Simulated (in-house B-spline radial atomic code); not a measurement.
# Po⁴¹⁺: excited configurations

Wanted: excitation energies of Po⁴¹⁺ as differences of total energies (ΔSCF).

Program: in-house B-spline radial atomic code version 1. Level of theory: Dirac-Hartree-Fock, average of configuration, Fermi nucleus, basis-set limit. These are calculated values, not measurements, unless marked.

### 1 The atom as given

```
element       : polonium (Z = 84)
charge        : +41
electrons     : 43
configuration : [Kr] 4d7
Hamiltonian   : Dirac-Coulomb
nucleus       : Fermi, rms radius 5.563 fm
```

The outer shells:

[Kr] 4d7
```
[Kr] core
4d [↑↓][↑↓][↑ ][↑ ][↑ ]
```

The boxes draw the filling by Hund's rule, which heavy ions in jj coupling don't follow; these runs average over all states of the configuration.

The run's settings:

```ini
Z = 84
electrons = 43.0
configuration = [Kr] 4d7
hamiltonian = dirac
method = hf
spin_polarised = False
nucleus = fermi
rms_radius = 5.5628
mass_number = 209
atomic_mass = 208.982430361
speed_of_light = 137.035999084
```

This reference run was done before. Its total energy is -21187.130561 hartree, and its levels are (the highest eight at most):

```csv
orbital,occupation,energy (eV),<r> (bohr)
3p3/2,4,-5138.01,0.1731
3d3/2,4,-4645.58,0.1503
3d5/2,6,-4526.25,0.1551
4s1/2,2,-2620.22,0.3439
4p1/2,2,-2479.75,0.3408
4p3/2,4,-2305.79,0.3651
4d3/2,2.8,-2089.37,0.3548
4d5/2,4.2,-2053.84,0.3619
```

### 2 Run with [Ar] 3d9 4s2 4p6 4d7 8g1

The run's settings:

```ini
Z = 84
electrons = 43.0
configuration = [Ar] 3d9 4s2 4p6 4d7 8g1
hamiltonian = dirac
method = hf
spin_polarised = False
nucleus = fermi
rms_radius = 5.5628
mass_number = 209
atomic_mass = 208.982430361
speed_of_light = 137.035999084
```

### 3 Run with [Ar] 3d9 4s2 4p6 4d7 7p1

The settings differ from step 2 so:

```diff
@@ -2,3 +2,3 @@
 electrons = 43.0
-configuration = [Ar] 3d9 4s2 4p6 4d7 8g1
+configuration = [Ar] 3d9 4s2 4p6 4d7 7p1
 hamiltonian = dirac
```

### 4 Configuration [Ar] 3d9 4s2 4p6 4d7 8f1

The settings differ from step 3 so:

```diff
@@ -2,3 +2,3 @@
 electrons = 43.0
-configuration = [Ar] 3d9 4s2 4p6 4d7 7p1
+configuration = [Ar] 3d9 4s2 4p6 4d7 8f1
 hamiltonian = dirac
```

### 5 Run with [Kr] 4d6 7f1

The settings differ from step 4 so:

```diff
@@ -2,3 +2,3 @@
 electrons = 43.0
-configuration = [Ar] 3d9 4s2 4p6 4d7 8f1
+configuration = [Kr] 4d6 7f1
 hamiltonian = dirac
```

### 6 Run with [Ar] 3d9 4s2 4p6 4d7 5f1

The settings differ from step 5 so:

```diff
@@ -2,3 +2,3 @@
 electrons = 43.0
-configuration = [Kr] 4d6 7f1
+configuration = [Ar] 3d9 4s2 4p6 4d7 5f1
 hamiltonian = dirac
```

**Question.** How far above the reference does each configuration lie (order and size, in eV)?

As calculated:

| net move | configuration | energy above the reference (eV) | with Breit, QED, recoil (eV) | largest <r> (bohr) |
| --- | --- | --- | --- | --- |
| 4d → 7f | [Kr] 4d6 7f1 | 1534.11 | 1532.89 | 1.47 |
| 3d → 5f | [Ar] 3d9 4s2 4p6 4d7 5f1 | 3474.68 | 3469.88 | 0.646 |
| 3d → 7p | [Ar] 3d9 4s2 4p6 4d7 7p1 | 3952.33 | 3947.84 | 1.40 |
| 3d → 8f | [Ar] 3d9 4s2 4p6 4d7 8f1 | 4159.40 | 4154.53 | 1.98 |
| 3d → 8g | [Ar] 3d9 4s2 4p6 4d7 8g1 | 4177.40 | 4172.50 | 1.98 |

Quantum defects of the promoted electron, δ = n − ζ/√(−2ε) with ζ = 42 and ε its orbital energy in hartree:

| promotion | δ |
| --- | --- |
| 4d → 7f | 0.287 |
| 3d → 5f | 0.306 |
| 3d → 7p | 0.735 |
| 3d → 8f | 0.296 |
| 3d → 8g | 0.119 |

**Reading.** At the bottom stands 4d → 7f (1534.11 eV), at the top 3d → 8g (4177.40 eV). 4 of them lie more than 2 % above the ionisation threshold that Koopmans' theorem gives (2053.84 eV), where such states can decay by emitting an electron. Of those tabulated, the defect is largest for 7p (0.73) and least for 8g (0.12). Two partly filled shells share a symmetry and can mix in the average, which may lower the energy, for: 3d → 5f; 3d → 7p; 3d → 8f; 3d → 8g. These are averages over configurations, without correlation, not spectroscopic levels.

Time and hardware: 6 timed runs behind this took 0.45 to 0.63 s of wall time each (median 0.58 s), on one thread (processor not recorded).
